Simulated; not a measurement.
# ScSi2: stress in a strained cell

ScSi2 is deformed so: zz strain of -2 %. What stress and forces result, by LAPW, PAW and all-electron datasets made for the crystal?

Method: DFT PBEsol, scalar-relativistic.

### 1 Starting point

The structure is hexagonal, space group P6/mmm (No. 191). The conventional cell has a = 3.660 Å, b = 3.660 Å, c = 3.870 Å, α = 90.00°, β = 90.00°, γ = 120.00°. Sc (site symmetry 6/mmm) is surrounded by 12 Si at 2.87 Å. Si (site symmetry -6m2) has 3 Si at 2.11 Å and 6 Sc at 2.87 Å in its first shell of neighbours.

Structure file:

```xyz
3
Lattice="3.6600 0.0000 0.0000 -1.8300 3.1697 0.0000 0.0000 0.0000 3.8700" Properties=species:S:1:pos:R:3 pbc="T T T"
Sc    0.0000    0.0000    0.0000
Si    0.0000    2.1131    1.9350
Si    1.8300    1.0566    1.9350
```

Atoms are numbered in the order of the input: Sc1, Si2, Si3.

### 2 After the deformation

Space group P6/mmm before, P6/mmm after.

### 3 LAPW, all electrons

The input, input.yaml:

```yaml
crystal:
  lattice:
    - [3.6599987106, 0.0, 0.0]
    - [-1.8299993553, 3.1696518612, 0.0]
    - [0.0, 0.0, 3.7926]
  atoms:
    - { symbol: Sc, position: [0.0, 0.0, 0.0] }
    - { symbol: Si, position: [0.3333333333, 0.6666666667, 0.5] }
    - { symbol: Si, position: [0.6666666667, 0.3333333333, 0.5] }
kpoints:
  mp_grid: { grid: [13, 13, 11] }
  band_path:
    path:
      - [0.0, 0.0, 0.0]
      - [0.5, 0.0, 0.0]
      - [0.3333333333, 0.3333333333, 0.0]
      - [0.0, 0.0, 0.0]
      - [0.0, 0.0, 0.5]
      - [0.5, 0.0, 0.5]
      - [0.3333333333, 0.3333333333, 0.5]
      - [0.0, 0.0, 0.5]
      - [0.5, 0.0, 0.5]
    npoints: 5
scf:
  occupations: { method: fermi_dirac, width: 0.05 }
hamiltonian:
  xc: pbesol
  pseudopotentials: { kind: all_electron, lapw: { basis_error: 0.001 } }
output:
  forces: true
  stress: true
  eigenvalues: true
```

On the command line:

```console
$ dft run input.yaml --threads 1 --pin off --max-ram 4096MiB --backend cpu --events-out ev --progress --plain --runs-dir out
```

What it wrote, cut to the lines that bear on the results:

```text
LAPW: plane waves up to 8.893 Å⁻¹, error target 1.0e-3 eV per atom; small_component_spin mean_spin; Si in spheres of 1.057 Å, 12 of its electrons in bands, Dirac shells []; Sc in spheres of 1.214 Å, 17 of its electrons in bands, Dirac shells []
[...]
Pseudopotentials: kind: all_electron
Pseudopotential: Sc, LAPW, valence charge 17, Koelling and Harmon's equation, gaussian nucleus
Pseudopotential: Si, LAPW, valence charge 12, Koelling and Harmon's equation, gaussian nucleus
Functional definition: PBEsol
[...]
Crystal: 3 atoms, lattice volume = 43.998 Å³
Basis set: ecut = 301.3241430373618 eV, 527 PW (Γ), exchange–correlation at level 2
Bands: 25, of which v1, the nominal top of the filled ones, is band 21 counted from 1 (20 counted from 0)
Symmetry: 24 space group operations
Space group: P6/mmm (ITA 191), of the structure as read, at distance tolerance 3.5e-5 Å
k-points: 126 of 1859
[...]
SCF iter   1: F=—  HF=-36528.026405 eV  |F-HF|=—  |Δ(HF+E_count)|=         —  Δρ=3.76e-2  dr2=1.17e0  ethr=2.85e-3  ⟨swp⟩=2.0  Hψ=20924  notcnv=0
[...]
the basis was enlarged: its passes take 277.3 KiB over the memory plan, 1 of 1 planned eigensolver slots
[...]
SCF iter   9: F=-36527.667057 eV  HF=-36527.667057 eV  |F-HF|=5.33e-9  |Δ(HF+E_count)|=   1.26e-7  Δρ=4.09e-6  dr2=1.10e-8  ethr=8.57e-10  ⟨swp⟩=2.6  Hψ=9027  notcnv=0
[...]
NSCF: frozen V_eff on 41 k-points
SCF converged after 9 iterations
Free energy (F): -36527.667057 eV
[...]
E sigma→0 (E₀):  -36527.659316 eV
Entropy (-TS):   -0.015484 eV (-5.161 meV/atom)
Fermi energy:    14.106452 eV
[...]
--- Forces (eV/Å), atoms counted from 1 ---
  atom   1  Sc    -0.00000000     0.00000000     0.00000000
  atom   2  Si     0.00000000    -0.00000000     0.00000000
  atom   3  Si     0.00000000     0.00000000     0.00000000
[...]
--- Stress (GPa, compression-positive) ---
       35.845355      -0.000000       0.000000
        0.000000      35.845355       0.000000
        0.000000       0.000000       0.360977
  P = ⅓ Tr σ = 24.0172 GPa (240.172 kbar)
--- Band table (eV; the first three rows and the last of 126) ---
  k-point 0: bands = ["-368.0431", "-368.0431", "-368.0332", "-119.7316", "-119.7054", "-76.0257", "-76.0257", "-75.9721", "-75.9574", "-75.9529", "-75.9529", "-35.1428", "-13.9431", "-13.8791", "-13.8791", "0.2256", "10.5735", "10.5735", "10.7706", "12.0244", "15.1619", "15.1619", [...]
[...]
```

It took 35 s on 1 thread of Arm Neoverse V2, shared host; peak memory 0.55 GiB.

In short: pressure 24.02 GPa; no gap.

### 4 PAW with frozen cores

The input, input.yaml:

```yaml
crystal:
  lattice:
    - [3.6599987106, 0.0, 0.0]
    - [-1.8299993553, 3.1696518612, 0.0]
    - [0.0, 0.0, 3.7926]
  atoms:
    - { symbol: Sc, position: [0.0, 0.0, 0.0] }
    - { symbol: Si, position: [0.3333333333, 0.6666666667, 0.5] }
    - { symbol: Si, position: [0.6666666667, 0.3333333333, 0.5] }
kpoints:
  mp_grid: { grid: [13, 13, 11] }
scf:
  occupations: { method: fermi_dirac, width: 0.05 }
hamiltonian:
  xc: pbesol
  pseudopotentials: { kind: paw }
output:
  forces: true
  stress: true
  eigenvalues: true
  efg: { contact_densities: true }
```

On the command line:

```console
$ dft run input.yaml --threads 1 --pin off --max-ram 4096MiB --backend cpu --events-out ev --progress --plain --runs-dir out
```

What it wrote, cut to the lines that bear on the results:

```text
[...]
Pseudopotentials: kind: paw
Pseudopotential: Sc, paw, valence charge 11, recommended cutoff 420 eV (normal)
Pseudopotential: Si, paw, valence charge 4, recommended cutoff 420 eV (normal)
[... 1 set-up line as earlier in the session ...]
[...]
Crystal: 3 atoms, lattice volume = 43.998 Å³
Basis set: ecut = 420 eV, 865 PW (Γ), exchange–correlation on 50×50×54 points (8 copies of the dense FFT grid, shifted against one another)
Bands: 14, of which v1, the nominal top of the filled ones, is band 10 counted from 1 (9 counted from 0)
[... 2 set-up lines as earlier in the session ...]
k-points: 126 of 1859
[...]
SCF iter   1: F=—  HF=-3354.967918 eV  |F-HF|=—  |Δ(HF+E_count)|=         —  Δρ=2.67e-3  dr2=5.44e-3  ethr=1.77e-3  ⟨swp⟩=5.2  Hψ=10446  notcnv=0
[...]
--- Stress (GPa, compression-positive) ---
       36.027437      -0.000000       0.000000
        0.000000      36.027437       0.000000
        0.000000       0.000000       0.374531
  P = ⅓ Tr σ = 24.1431 GPa (241.431 kbar)
--- PAW observables at the nuclei: V_zz in 10²¹ V/m², potentials from the cell's mean, atoms counted from 1 ---
  atom   1  Sc V_zz =    -0.486625   η = 0.0000   by run symmetry: allowed
            electrostatic potential = -2372.518908 V   contact ρ = 48422.569337 e/Å³
  atom   2  Si V_zz =    +1.100872   η = 0.0000   by run symmetry: allowed
            electrostatic potential = -1365.190360 V   contact ρ = 12759.953619 e/Å³
  atom   3  Si V_zz =    +1.100872   η = 0.0000   by run symmetry: allowed
            electrostatic potential = -1365.190360 V   contact ρ = 12759.953619 e/Å³
--- Band table (eV; the first three rows and the last of 126) ---
  k-point 0: bands = ["-36.4326", "-15.2359", "-15.1715", "-15.1715", "-1.0655", "9.2834", "9.2834", "9.4803", "10.7295", "13.8660", "13.8660", "13.9013", "14.5146", "14.5146"]
[...]
```

Wall time 5.1 s (1 thread of Arm Neoverse V2, shared host); peak memory 0.39 GiB.

This run gives: pressure 24.14 GPa; no gap; Vzz Sc1 -0.49 (η = 0.00), Si2 1.10 (η = 0.00) (10²¹ V/m²).

### 5 Datasets made for this crystal

Edit input.yaml of step 4 so:

```diff
@@ -15,3 +15,3 @@
   xc: pbesol
-  pseudopotentials: { kind: paw }
+  pseudopotentials: { kind: all_electron, datasets: crystal }
 output:
```

On the command line:

```console
$ dft run input.yaml --threads 1 --pin off --max-ram 4096MiB --backend cpu --events-out ev --progress --plain --runs-dir out
```

What it wrote, cut to the lines that bear on the results:

```text
[...]
[... 1 set-up line as earlier in the session ...]
Pseudopotential: Sc, paw, valence charge 11, recommended cutoff 240 eV (normal), Koelling and Harmon's equation, gaussian nucleus
Pseudopotential: Si, paw, valence charge 4, recommended cutoff 240 eV (normal), Koelling and Harmon's equation, gaussian nucleus
[... 1 set-up line as earlier in the session ...]
[...]
Crystal: 3 atoms, lattice volume = 43.998 Å³
Basis set: ecut = 240 eV, 393 PW (Γ), exchange–correlation on 40×40×40 points (8 copies of the dense FFT grid, shifted against one another)
Bands: 14, of which v1, the nominal top of the filled ones, is band 10 counted from 1 (9 counted from 0)
[... 2 set-up lines as earlier in the session ...]
k-points: 126 of 1859
[...]
--- Stress (GPa, compression-positive) ---
       35.838465       0.000000       0.000000
        0.000000      35.838465       0.000000
        0.000000       0.000000       0.358359
  P = ⅓ Tr σ = 24.0118 GPa (240.118 kbar)
--- PAW observables at the nuclei: V_zz in 10²¹ V/m², potentials from the cell's mean, atoms counted from 1 ---
  atom   1  Sc V_zz =    -0.547217   η = 0.0000   by run symmetry: allowed
            electrostatic potential = -2371.171661 V   contact ρ = 48467.922641 e/Å³
  atom   2  Si V_zz =    +0.921377   η = 0.0000   by run symmetry: allowed
            electrostatic potential = -1363.308219 V   contact ρ = 12768.854350 e/Å³
  atom   3  Si V_zz =    +0.921377   η = 0.0000   by run symmetry: allowed
            electrostatic potential = -1363.308219 V   contact ρ = 12768.854350 e/Å³
--- Band table (eV; the first three rows and the last of 126) ---
  k-point 0: bands = ["-35.1427", "-13.9430", "-13.8790", "-13.8790", "0.2255", "10.5734", "10.5734", "10.7707", "12.0244", "15.1620", "15.1620", "15.1896", "15.8076"]
[...]
```

Wall time 11 s (1 thread of Arm Neoverse V2, shared host); peak memory 0.48 GiB.

This run gives: pressure 24.01 GPa; no gap; Vzz Sc1 -0.55 (η = 0.00), Si2 0.92 (η = 0.00) (10²¹ V/m²).

### 6 Side by side

Stress (GPa, compression positive):

```csv
method,xx,yy,zz,yz,xz,xy
LAPW,35.85,35.85,0.36,0.00,0.00,0.00
PAW,36.03,36.03,0.37,0.00,0.00,0.00
crystal datasets,35.84,35.84,0.36,0.00,0.00,0.00
```

| method | pressure (GPa) | Vzz Sc1 (10²¹ V/m²) | Vzz Si2 (10²¹ V/m²) | SCF cycles, by the record's count |
| --- | --- | --- | --- | --- |
| LAPW | 24.02 | – | – | 9 |
| PAW | 24.14 | -0.49 | 1.10 | 6 |
| crystal datasets | 24.01 | -0.55 | 0.92 | 9 |

### 7 Results

| quantity | value |
| --- | --- |
| pressure | LAPW 24.02, PAW 24.14, crystal datasets 24.01 GPa |
| largest shear or deviatoric stress (LAPW) | 23.66 GPa |

What this shows: The largest part of the stress beyond the pressure is 23.66 GPa in size, in the zz component; the atoms are carried along and not relaxed. No run of the undeformed cell stands beside it, so pressure and stress hold what the given cell had before the change, as far as its symmetry allows. PAW: stress within 0.19 GPa of LAPW. Crystal datasets: stress within 0.01 GPa of LAPW.
